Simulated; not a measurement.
# The iron atom (quintet): density functionals in def2-SVP, part 2 of 2

Gaussian basis; def2-SVP, all electrons in the functionals, frozen cores in the correlation of double hybrids and RPA.

## Step 13: CAM-B3LYP (unrestricted)

The input, in.yaml:

```yaml
crystal:
  periodic: [false, false, false]
  atoms:
    - {symbol: Fe, position_ang: [0.000000, 0.000000, 0.000000]}
basis:
  gaussian: {orbitals: def2-SVP}
magnetization: {spin_polarized: true, initial_magnetization: 4}
hamiltonian: {xc: {name: CAM-B3LYP}}
```

Command:

```bash
$ dft run in.yaml --threads 1 --pin off --events-out ev --progress --plain --max-ram 3916MiB
```

Standard output:

```text
Functional definition: CAM-B3LYP
  name "CAM-B3LYP"
  cite "Yanai, Tew & Handy, Chem. Phys. Lett. 393, 51 (2004) doi:10.1016/j.cplett.2004.06.011"
  cite "Iikura, Tsuneda, Yanai & Hirao, J. Chem. Phys. 115, 3540 (2001) doi:10.1063/1.1383587"
  cite "Becke, Phys. Rev. A 38, 3098 (1988) doi:10.1103/PhysRevA.38.3098"
  cite "Lee, Yang & Parr, Phys. Rev. B 37, 785 (1988) doi:10.1103/PhysRevB.37.785"
  cite "Vosko, Wilk & Nusair, Can. J. Phys. 58, 1200 (1980) doi:10.1139/p80-159"
  parameter alpha = 0.19
  parameter beta = 0.46
  parameter omega = 0.33/bohr
  parameter ac = 0.81
  # Exact exchange under (alpha + beta erf(omega r))/r, Becke's under what is left of 1/r.
  exchange = (1 - alpha - beta)*b88_x + beta*b88_x_sr(omega) + alpha*exact_x + beta*exact_x_lr(omega)
  correlation = (1 - ac)*vwn5_c + ac*lyp_c
237 factors; integrals over basis functions are off by at most 1.4e-4 eV
49 factors; integrals over basis functions are off by at most 3.0e-4 eV
mean field evaluation 1: about -34376.9754 eV, gradient 3.3e1 eV
mean field evaluation 2: about -34368.3572 eV, gradient 6.6e1 eV
mean field evaluation 4: about -34382.9355 eV, gradient 3.0e0 eV
mean field evaluation 8: about -34382.9932 eV, gradient 2.5e-2 eV
mean field evaluation 16: about -34382.9985 eV, gradient 2.2e0 eV
mean field evaluation 32: about -34382.9987 eV, gradient 2.1e-1 eV
mean field evaluation 64: about -34382.9849 eV, gradient 1.4e0 eV
mean field -34383.00850056 eV, -1263.5522567553 hartree, gradient 2.0e-6 eV, S^2 6.004574; 5 other end points of the search recorded, 0 dependent functions left out
reference -34383.00857373 eV, -1263.5522594442 hartree; 15, 11 occupied and 16, 20 virtual orbitals, 237 factors
Total energy: -34383.00857373 eV, -1263.5522594442 hartree
```

Wall time 5.5 s (1 thread of Intel Xeon, shared host).

From the report: ⟨S²⟩ of the determinant 6.005 (pure quintet: 6.00).

## Step 14: wB97X-V (unrestricted)

in.yaml, as its differences from that of step 13:

```diff
@@ -7,2 +7,2 @@
 magnetization: {spin_polarized: true, initial_magnetization: 4}
-hamiltonian: {xc: {name: CAM-B3LYP}}
+hamiltonian: {xc: {name: wB97X-V}}
```

Same command.

Standard output:

```text
Functional definition: wB97X-V
  name "wB97X-V"
  cite "Mardirossian & Head-Gordon, Phys. Chem. Chem. Phys. 16, 9904 (2014) doi:10.1039/C3CP54374A"
  cite "Becke, J. Chem. Phys. 107, 8554 (1997) doi:10.1063/1.475007"
  cite "Vydrov & Van Voorhis, J. Chem. Phys. 133, 244103 (2010) doi:10.1063/1.3521275"
  parameter omega = 0.3/bohr
  parameter cx = 0.167
  parameter cx1 = 0.603
  parameter cx2 = 1.194
  parameter css0 = 0.556
  parameter css1 = -0.257
  parameter cos0 = 1.219
  parameter cos1 = -1.850
  parameter b = 6.0
  parameter c = 0.01
  exchange = spin_sum(e_x_unif_sr(omega)*poly(b97_u_x, 1 - cx, cx1, cx2)) + cx*exact_x_sr(omega) + exact_x_lr(omega)
  correlation = spin_sum(e_c_pw_same_spin*poly(b97_u_same, css0, css1))
      + integral(e_c_pw_opposite_spin*poly(b97_u_opposite, cos0, cos1)) + vv10(b, c)
237 factors; integrals over basis functions are off by at most 1.4e-4 eV
44 factors; integrals over basis functions are off by at most 9.4e-4 eV
mean field evaluation 1: about -34370.9376 eV, gradient 3.3e1 eV
mean field evaluation 2: about -34364.2167 eV, gradient 6.1e1 eV
mean field evaluation 4: about -34374.8877 eV, gradient 1.8e0 eV
mean field evaluation 8: about -34374.8322 eV, gradient 1.4e0 eV
mean field evaluation 16: about -34376.7906 eV, gradient 5.7e-2 eV
mean field evaluation 32: about -34376.7907 eV, gradient 2.0e-2 eV
mean field -34376.79074596 eV, -1263.3237584883 hartree, gradient 4.7e-6 eV, S^2 6.004418; 4 other end points of the search recorded, 0 dependent functions left out
reference -34376.79074511 eV, -1263.3237584570 hartree; 15, 11 occupied and 16, 20 virtual orbitals, 237 factors
Total energy: -34376.79074511 eV, -1263.3237584570 hartree
```

Run time: 10 s. Hardware: 1 thread of Intel Xeon, shared host.

From the report: ⟨S²⟩ of the determinant 6.004 (pure quintet: 6.00).

## Step 15: wB97M-V (unrestricted)

in.yaml, as its differences from that of step 14:

```diff
@@ -7,2 +7,3 @@
 magnetization: {spin_polarized: true, initial_magnetization: 4}
-hamiltonian: {xc: {name: wB97X-V}}
+hamiltonian: {xc: {name: wB97M-V}}
+output: {orbitals: {seedname: orbitals}}
```

The command is unchanged.

Standard output:

```text
Functional definition: wB97M-V
  name "wB97M-V"
  cite "Mardirossian & Head-Gordon, J. Chem. Phys. 144, 214110 (2016) doi:10.1063/1.4952647"
  cite "Becke, J. Chem. Phys. 107, 8554 (1997) doi:10.1063/1.475007"
  cite "Vydrov & Van Voorhis, J. Chem. Phys. 133, 244103 (2010) doi:10.1063/1.3521275"
  # Of w^i u^j: cxij and so on, Table III.
  parameter omega = 0.3/bohr
  parameter cx = 0.15
  parameter cx01 = 1.007
  parameter cx10 = 0.259
  parameter css00 = 0.443
  parameter css04 = -1.437
  parameter css10 = -4.535
  parameter css20 = -3.390
  parameter css43 = 4.278
  parameter cos00 = 1.000
  parameter cos10 = 1.358
  parameter cos20 = 2.924
  parameter cos21 = -8.812
  parameter cos60 = -1.390
  parameter cos61 = 9.142
  parameter b = 6.0
  parameter c = 0.01
  gx(w, u) = 1 - cx + cx01*u + cx10*w
  gss(w, u) = css00 + css04*u^4 + css10*w + css20*w^2 + css43*w^4*u^3
  gos(w, u) = cos00 + cos10*w + (cos20 + cos21*u)*w^2 + (cos60 + cos61*u)*w^6
  exchange = spin_sum(e_x_unif_sr(omega)*gx(b97_w, b97_u_x)) + cx*exact_x_sr(omega) + exact_x_lr(omega)
  correlation = spin_sum(e_c_pw_mod_same_spin*gss(b97_w, b97_u_same))
      + integral(e_c_pw_mod_opposite_spin*gos(b97_w_opposite, b97_u_opposite)) + vv10(b, c)
237 factors; integrals over basis functions are off by at most 1.4e-4 eV
44 factors; integrals over basis functions are off by at most 9.4e-4 eV
mean field evaluation 1: about -34373.2364 eV, gradient 3.2e1 eV
mean field evaluation 2: about -34366.1050 eV, gradient 6.0e1 eV
mean field evaluation 4: about -34376.8905 eV, gradient 2.0e0 eV
mean field evaluation 8: about -34376.9323 eV, gradient 1.4e0 eV
mean field evaluation 16: about -34379.2445 eV, gradient 1.0e-1 eV
mean field evaluation 32: about -34379.2446 eV, gradient 1.2e-3 eV
mean field -34379.24456518 eV, -1263.4139346813 hartree, gradient 5.0e-6 eV, S^2 6.003691; 4 other end points of the search recorded, 0 dependent functions left out
reference -34379.24459851 eV, -1263.4139359062 hartree; 15, 11 occupied and 16, 20 virtual orbitals, 237 factors
Total energy: -34379.24459851 eV, -1263.4139359062 hartree
```

Wall time 12 s (1 thread of Intel Xeon, shared host).

From the report: ⟨S²⟩ of the determinant 6.004 (pure quintet: 6.00).

## Step 16: HSE06 (unrestricted)

in.yaml, as its differences from that of step 15:

```diff
@@ -7,3 +7,2 @@
 magnetization: {spin_polarized: true, initial_magnetization: 4}
-hamiltonian: {xc: {name: wB97M-V}}
-output: {orbitals: {seedname: orbitals}}
+hamiltonian: {xc: {name: HSE06}}
```

Launched as before.

Standard output:

```text
Functional definition: HSE06
  name "HSE06"
  cite "Heyd, Scuseria & Ernzerhof, J. Chem. Phys. 118, 8207 (2003) doi:10.1063/1.1564060"
  cite "Krukau, Vydrov, Izmaylov & Scuseria, J. Chem. Phys. 125, 224106 (2006) doi:10.1063/1.2404663"
  cite "Heyd & Scuseria, J. Chem. Phys. 120, 7274 (2004) doi:10.1063/1.1668634"
  cite "Ernzerhof & Perdew, J. Chem. Phys. 109, 3313 (1998) doi:10.1063/1.476928"
  cite "Perdew, Burke & Ernzerhof, Phys. Rev. Lett. 77, 3865 (1996) doi:10.1103/PhysRevLett.77.3865"
  parent pbe
  parameter a = 0.25
  parameter omega = 0.11/bohr
  # The whole range is PBE's own exchange, as in plane waves. The composition of these papers is wPBEh.
  exchange = pbe_x - a*pbe_x_sr(omega) + a*exact_x_sr(omega)
  correlation = pbe_c
237 factors; integrals over basis functions are off by at most 1.4e-4 eV
30 factors; integrals over basis functions are off by at most 1.3e-6 eV
mean field evaluation 1: about -34368.4521 eV, gradient 3.4e1 eV
mean field evaluation 2: about -34271.0017 eV, gradient 1.0e2 eV
mean field evaluation 4: about -34373.2951 eV, gradient 1.9e1 eV
mean field evaluation 8: about -34374.8655 eV, gradient 5.9e-1 eV
mean field evaluation 16: about -34374.8786 eV, gradient 1.1e-3 eV
mean field evaluation 32: about -34374.8781 eV, gradient 3.6e-1 eV
mean field -34374.87856135 eV, -1263.2534870001 hartree, gradient 5.8e-6 eV, S^2 6.007340; 4 other end points of the search recorded, 0 dependent functions left out
reference -34374.87859104 eV, -1263.2534880910 hartree; 15, 11 occupied and 16, 20 virtual orbitals, 237 factors
Total energy: -34374.87859104 eV, -1263.2534880910 hartree
```

Run time: 4.5 s. Hardware: 1 thread of Intel Xeon, shared host.

From the report: ⟨S²⟩ of the determinant 6.007 (pure quintet: 6.00).

## Step 17: B2PLYP (unrestricted)

in.yaml, as its differences from that of step 16:

```diff
@@ -7,2 +7,3 @@
 magnetization: {spin_polarized: true, initial_magnetization: 4}
-hamiltonian: {xc: {name: HSE06}}
+hamiltonian: {xc: {name: B2PLYP}}
+correlation: {electrons: outside_noble_gas}
```

The command is unchanged.

Standard output:

```text
Functional definition: B2PLYP
  name "B2PLYP"
  cite "Grimme, J. Chem. Phys. 124, 034108 (2006) doi:10.1063/1.2148954"
  cite "Becke, Phys. Rev. A 38, 3098 (1988) doi:10.1103/PhysRevA.38.3098"
  cite "Lee, Yang & Parr, Phys. Rev. B 37, 785 (1988) doi:10.1103/PhysRevB.37.785"
  parameter a = 0.53
  parameter c = 0.27
  exchange = (1 - a)*b88_x + a*exact_x
  correlation = (1 - c)*lyp_c + c*(mp2_os + mp2_ss)
237 factors; integrals over basis functions are off by at most 1.4e-4 eV
mean field evaluation 1: about -34366.5021 eV, gradient 2.9e1 eV
mean field evaluation 2: about -34366.5095 eV, gradient 2.9e1 eV
mean field evaluation 4: about -34370.6741 eV, gradient 1.9e1 eV
mean field evaluation 8: about -34372.2256 eV, gradient 1.6e-1 eV
mean field evaluation 16: about -34372.2257 eV, gradient 3.1e-2 eV
mean field evaluation 32: about -34372.0171 eV, gradient 2.1e0 eV
mean field evaluation 64: about -34372.2324 eV, gradient 2.0e-6 eV
mean field evaluation 96: about -34372.2324 eV, gradient 7.4e-4 eV
mean field -34372.23235019 eV, -1263.1562405336 hartree, gradient 1.1e-6 eV, S^2 6.006820; 4 other end points of the search recorded, 0 dependent functions left out
9 core orbitals not correlated: weight in the atoms' cores, before any rotation towards them, 1.000 or more for the frozen orbitals, at most 0.000 for the correlated occupied ones
reference -34372.23244293 eV, -1263.1562439416 hartree; 6, 2 occupied and 16, 20 virtual orbitals, 237 factors
second order -3.48874287 eV of doubles, -0.00000000 eV of singles
Total energy: -34373.17440350 eV, -1263.1908603543 hartree
```

Run time: 7 s. Hardware: 1 thread of Intel Xeon, shared host.

From the report: ⟨S²⟩ of the determinant 6.007 (pure quintet: 6.00).

## Step 18: PBE-QIDH (unrestricted)

in.yaml, as its differences from that of step 17:

```diff
@@ -7,3 +7,3 @@
 magnetization: {spin_polarized: true, initial_magnetization: 4}
-hamiltonian: {xc: {name: B2PLYP}}
+hamiltonian: {xc: {name: PBE-QIDH}}
 correlation: {electrons: outside_noble_gas}
```

Launched as before.

Standard output:

```text
Functional definition: PBE-QIDH
  name "PBE-QIDH"
  cite "Brémond, Sancho-García, Pérez-Jiménez & Adamo, J. Chem. Phys. 141, 031101 (2014) doi:10.1063/1.4890314"
  cite "Perdew, Burke & Ernzerhof, Phys. Rev. Lett. 77, 3865 (1996) doi:10.1103/PhysRevLett.77.3865"
  parameter a = 3^(-1/3)
  parameter c = 1/3
  exchange = (1 - a)*pbe_x + a*exact_x
  correlation = (1 - c)*pbe_c + c*(mp2_os + mp2_ss)
237 factors; integrals over basis functions are off by at most 1.4e-4 eV
mean field evaluation 1: about -34366.6391 eV, gradient 7.0e0 eV
mean field evaluation 2: about -34366.6488 eV, gradient 7.0e0 eV
mean field evaluation 4: about -34366.7665 eV, gradient 3.3e-1 eV
mean field evaluation 8: about -34366.7672 eV, gradient 1.4e-2 eV
mean field evaluation 16: about -34366.7734 eV, gradient 6.8e-2 eV
mean field evaluation 32: about -34366.7733 eV, gradient 8.1e-3 eV
mean field -34366.77336745 eV, -1262.9556266183 hartree, gradient 9.4e-8 eV, S^2 6.009749; 2 other end points of the search recorded, 0 dependent functions left out
9 core orbitals not correlated: weight in the atoms' cores, before any rotation towards them, 1.000 or more for the frozen orbitals, at most 0.000 for the correlated occupied ones
reference -34366.77337626 eV, -1262.9556269419 hartree; 6, 2 occupied and 16, 20 virtual orbitals, 237 factors
second order -3.23312785 eV of doubles, -0.00000000 eV of singles
Total energy: -34367.85108554 eV, -1262.9952320275 hartree
```

Run time: 4.4 s. Hardware: 1 thread of Intel Xeon, shared host.

From the report: ⟨S²⟩ of the determinant 6.010 (pure quintet: 6.00).

## Step 19: RPA-PBE

The input, in.yaml:

```yaml
crystal:
  periodic: [false, false, false]
  atoms:
    - {symbol: Fe, position_ang: [0.000000, 0.000000, 0.000000]}
basis:
  gaussian: {orbitals: def2-SVP}
magnetization: {spin_polarized: true, initial_magnetization: 4}
hamiltonian: {xc: {name: PBE}}
correlation: {method: rpa, electrons: outside_noble_gas}
```

Same command.

Standard output:

```text
Functional definition: PBE
  name "PBE"
  cite "Perdew, Burke & Ernzerhof, Phys. Rev. Lett. 77, 3865 (1996) doi:10.1103/PhysRevLett.77.3865"
  parent pbe
  parameter kappa = 0.804
  parameter beta = 0.06672455060314922
  exchange = pbe_x(kappa = kappa, mu = beta*pi^2/3)
  correlation = pbe_c(beta = beta)
237 factors; integrals over basis functions are off by at most 1.4e-4 eV
mean field evaluation 1: about -34366.9494 eV, gradient 3.8e1 eV
mean field evaluation 2: about -34366.9489 eV, gradient 3.8e1 eV
mean field evaluation 4: about -34364.6014 eV, gradient 4.6e1 eV
mean field evaluation 8: about -34374.0330 eV, gradient 4.9e0 eV
mean field evaluation 16: about -34374.1141 eV, gradient 3.4e-6 eV
mean field evaluation 32: about -34374.1004 eV, gradient 1.3e-1 eV
mean field evaluation 64: about -34374.1009 eV, gradient 1.2e-4 eV
mean field evaluation 96: about -34371.2357 eV, gradient 2.2e1 eV
mean field evaluation 128: about -34374.1009 eV, gradient 2.3e-2 eV
mean field evaluation 160: about -34373.9938 eV, gradient 2.7e-1 eV
mean field -34374.11405263 eV, -1263.2253918230 hartree, gradient 3.0e-6 eV, S^2 6.006068; 9 other end points of the search recorded, 0 dependent functions left out
9 core orbitals not correlated: weight in the atoms' cores, before any rotation towards them, 1.000 or more for the frozen orbitals, at most 0.000 for the correlated occupied ones
reference -34346.63637221 eV, -1262.2156056924 hartree; 6, 2 occupied and 16, 20 virtual orbitals, 237 factors
Total energy: -34353.05829568 eV, -1262.4516070271 hartree
```

It took 8.5 s on 1 thread of Intel Xeon, shared host.

From the report: ⟨S²⟩ of the determinant 6.006 (pure quintet: 6.00).

## Step 20: Side by side

```
functional  energy (eV)   ⟨S²⟩   time
     SPW92  -34313.1436  6.005    4 s
       PBE  -34374.1141  6.006   11 s
      BLYP  -34382.5007  6.004   14 s
    revPBE  -34378.0127  6.007   10 s
    r2SCAN  -34380.2493  6.012   20 s
    B97M-V  -34373.2778  6.009   53 s
      PBE0  -34375.0358  6.007  3.3 s
     B3LYP  -34382.0702  6.005  4.3 s
   r2SCANh  -34380.0622  6.013    9 s
   r2SCAN0  -34379.8331  6.012  8.9 s
     BHLYP  -34380.8308  6.005  6.5 s
 CAM-B3LYP  -34383.0086  6.005  5.5 s
   wB97X-V  -34376.7907  6.004   10 s
   wB97M-V  -34379.2446  6.004   12 s
     HSE06  -34374.8786  6.007  4.5 s
    B2PLYP  -34373.1744  6.007    7 s
  PBE-QIDH  -34367.8511  6.010  4.4 s
   RPA-PBE  -34353.0583  6.006  8.5 s
```

Orbital levels of the runs that wrote orbitals: PBE HOMO -3.99, LUMO -3.81 eV; PBE0 HOMO -5.29, LUMO -2.14 eV; wB97M-V HOMO -7.31, LUMO 0.55 eV.

## Step 21: Summary of results

This closing draws on all 2 parts.

```
                quantity                    value
spread of total energies                  69.9 eV
       quickest, slowest  PBE0 3.3 s, B97M-V 53 s
```

What this shows: Total energies of different functionals can't be ranked; only differences within one functional count. These atomic energies are the zero for atomisation energies at the same level.
